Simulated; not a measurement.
# Rf⁺ in [Rn] 5f14 6d1 7s2: an all-electron calculation

Aim: the levels, the sizes of the orbitals and the parts of the energy of the rutherfordium ion Rf+.

Program: a radial shooting solver on a logarithmic mesh, Libxc functionals. Level of theory: scalar-relativistic Kohn-Sham, r2SCAN, spin-polarised, spherical densities, finite nucleus; open shells are filled with parallel spins first. These are calculated values, not measurements, unless marked.

### Step 1. The atom as given

```
element            : rutherfordium (Z = 104)
charge             : +1
electrons          : 103
configuration      : [Rn] 5f14 6d1 7s2
nuclear rms radius : 5.9532 fm
```

The outer shells:

Rf⁺
```
[Rn] core
5f [↑↓][↑↓][↑↓][↑↓][↑↓][↑↓][↑↓]
6d [↑ ][  ][  ][  ][  ]
7s [↑↓]
```

In the logs a row gives level, spin channel, occupation and eigenvalue; Etot, Ekin, Encl (electron-nucleus), Eh (Hartree) and Exc are energies, all in hartree; err is the last residual, it the number of iterations.

### Step 2. The run

Input:

```text
Z 104
configuration [Rn] 5f14 6d1 7s2
relativity scalar-relativistic
functional r2scan,r2scan
spin polarised
nucleus finite rms 5.9532 fm
c 137.035999084
```

Output:

```text
1s      1   1.0000       -5799.67360897
2s      1   1.0000       -1141.46022410
2p      1   3.0000        -899.35635933
3s      1   1.0000        -300.00554068
3p      1   3.0000        -234.41616544
3d      1   5.0000        -187.98705107
4s      1   1.0000         -82.32669440
4p      1   3.0000         -60.97448671
4d      1   5.0000         -43.19089281
4f      1   7.0000         -25.70662677
5s      1   1.0000         -19.77081755
5p      1   3.0000         -12.88887955
5d      1   5.0000          -6.66484155
5f      1   7.0000          -0.97245524
6s      1   1.0000          -3.20956656
6p      1   3.0000          -1.58107498
6d      1   1.0000          -0.35538241
7s      1   1.0000          -0.47277538
1s      2   1.0000       -5799.67373636
2s      2   1.0000       -1141.45928840
2p      2   3.0000        -899.35557582
3s      2   1.0000        -300.00568251
3p      2   3.0000        -234.41629103
3d      2   5.0000        -187.98673903
4s      2   1.0000         -82.32627168
4p      2   3.0000         -60.97419109
4d      2   5.0000         -43.19045148
4f      2   7.0000         -25.70623982
5s      2   1.0000         -19.76945849
5p      2   3.0000         -12.88802371
5d      2   5.0000          -6.66438885
5f      2   7.0000          -0.96829236
6s      2   1.0000          -3.20263522
6p      2   3.0000          -1.56193995
6d      2   0.0000          -0.32461962
7s      2   1.0000          -0.45050892
Etot -38465.42387830879
Ekin 48113.719900574455
Encl -99988.76411610842
Eh 14001.93799078935
Exc -592.3176535641837
err 3.8077419498083155e-06
it 12
```

### Step 3. Shells

Sizes of the orbitals, from the radial functions (bohr):

| level | occupation | energy (eV) | <r> | outermost maximum (interpolated) | 90 % within | nodes |
| --- | --- | --- | --- | --- | --- | --- |
| 1s down | 1 | -157817 | 0.01124 | 0.00635 | 0.0211 | 0 |
| 1s up | 1 | -157817 | 0.01124 | 0.00635 | 0.0211 | 0 |
| 2s up | 1 | -31061 | 0.04711 | 0.0395 | 0.0741 | 1 |
| 2s down | 1 | -31061 | 0.04711 | 0.0395 | 0.0741 | 1 |
| 2p up | 3 | -24473 | 0.04576 | 0.0352 | 0.0752 | 0 |
| 2p down | 3 | -24473 | 0.04576 | 0.0352 | 0.0752 | 0 |
| 3s down | 1 | -8163.6 | 0.1221 | 0.113 | 0.180 | 2 |
| 3s up | 1 | -8163.6 | 0.1221 | 0.113 | 0.180 | 2 |
| 3p down | 3 | -6378.8 | 0.1294 | 0.119 | 0.194 | 1 |
| 3p up | 3 | -6378.8 | 0.1294 | 0.119 | 0.194 | 1 |
| 3d up | 5 | -5115.4 | 0.1187 | 0.0981 | 0.184 | 0 |
| 3d down | 5 | -5115.4 | 0.1187 | 0.0981 | 0.184 | 0 |
| 4s up | 1 | -2240.2 | 0.2614 | 0.250 | 0.373 | 3 |
| 4s down | 1 | -2240.2 | 0.2614 | 0.250 | 0.373 | 3 |
| 4p up | 3 | -1659.2 | 0.2872 | 0.274 | 0.414 | 2 |
| 4p down | 3 | -1659.2 | 0.2872 | 0.274 | 0.414 | 2 |
| 4d up | 5 | -1175.3 | 0.2967 | 0.276 | 0.437 | 1 |
| 4d down | 5 | -1175.3 | 0.2967 | 0.276 | 0.437 | 1 |
| 4f up | 7 | -699.51 | 0.2851 | 0.235 | 0.436 | 0 |
| 4f down | 7 | -699.50 | 0.2851 | 0.235 | 0.436 | 0 |
| 5s up | 1 | -537.99 | 0.5272 | 0.506 | 0.742 | 4 |
| 5s down | 1 | -537.95 | 0.5272 | 0.506 | 0.742 | 4 |
| 5p up | 3 | -350.72 | 0.6008 | 0.570 | 0.852 | 3 |
| 5p down | 3 | -350.70 | 0.6009 | 0.570 | 0.852 | 3 |
| 5d up | 5 | -181.36 | 0.6887 | 0.632 | 0.998 | 2 |
| 5d down | 5 | -181.35 | 0.6886 | 0.632 | 0.998 | 2 |
| 6s up | 1 | -87.337 | 1.145 | 1.05 | 1.63 | 5 |
| 6s down | 1 | -87.148 | 1.143 | 1.05 | 1.62 | 5 |
| 6p up | 3 | -43.023 | 1.455 | 1.28 | 2.11 | 4 |
| 6p down | 3 | -42.503 | 1.448 | 1.28 | 2.09 | 4 |
| 5f up | 7 | -26.462 | 0.9394 | 0.740 | 1.48 | 1 |
| 5f down | 7 | -26.349 | 0.9354 | 0.740 | 1.47 | 1 |
| 7s up | 1 | -12.865 | 3.019 | 2.66 | 4.35 | 6 |
| 7s down | 1 | -12.259 | 3.080 | 2.69 | 4.46 | 6 |
| 6d up | 1 | -9.670 | 2.422 | 1.87 | 3.76 | 3 |
| 6d down | 0 | -8.833 | 2.438 | 1.86 | 3.81 | 3 |

Radial density 4πr²ρ:

```
r (bohr)  4πr²ρ (e/bohr)
0.000662           27.02
 0.00106           46.41
 0.00170           75.27
 0.00275           112.6
 0.00441           146.5
 0.00707           157.2
  0.0113           140.1
  0.0182           145.4
  0.0291           202.7
  0.0467           191.5
  0.0748           180.4
   0.120           193.0
   0.192           142.3
   0.308           122.9
   0.494           58.80
   0.793           42.08
    1.27           16.29
    2.04           3.844
    3.27           1.026
    5.24          0.1122
```

Slater integrals of the outer shells (eV):

```
integral  shells   value
      F0  6d, 6d  10.195
      F2  6d, 6d   5.258
      F4  6d, 6d   3.440
      F0  6d, 7s   8.861
      G2  6d, 7s   3.566
      F0  6d, 5f  13.036
      F2  6d, 5f   3.597
      F4  6d, 5f   1.770
      G1  6d, 5f   1.619
      G3  6d, 5f   1.273
```

X-ray form factor f at sin θ/λ (1/Å): 0.05: 101.73, 0.15: 94.02, 0.25: 84.42, 0.4: 70.88, 0.6: 57.12, 1: 40.89, 1.5: 29.60.

### Step 4. Summary of results

| quantity | value |
| --- | --- |
| total energy | -38465.4239 hartree |
| exchange-correlation share of it | 1.54 % |
| −T/E | 1.2508 |
| highest occupied level | 6d up, -9.670 eV |
| most extended occupied level | 7s down, <r> = 3.08 bohr |
| radius at density 0.001 e/bohr³ | 4.57 bohr |
| maxima of the radial density | 5 |
| ionisation energy, NIST | 14.35 (theory) eV |

**Reading.** 7 principal shells are occupied and 5 maxima appear in the radial density; where shells overlap, one shows as a shoulder or not at all. Relativity lifts −T/E to 1.251. The top level binds by 9.670 eV, 67 % of the NIST ionisation energy of 14.35 eV; the potential of a semilocal functional falls off too fast, so its top eigenvalue is too shallow. Open shells are spherical and high-spin; term and fine-structure splittings are not resolved. Spin-orbit splitting is averaged out at the scalar-relativistic level.

The run behind this took 0.44 s (wall time) on one thread (processor not recorded).
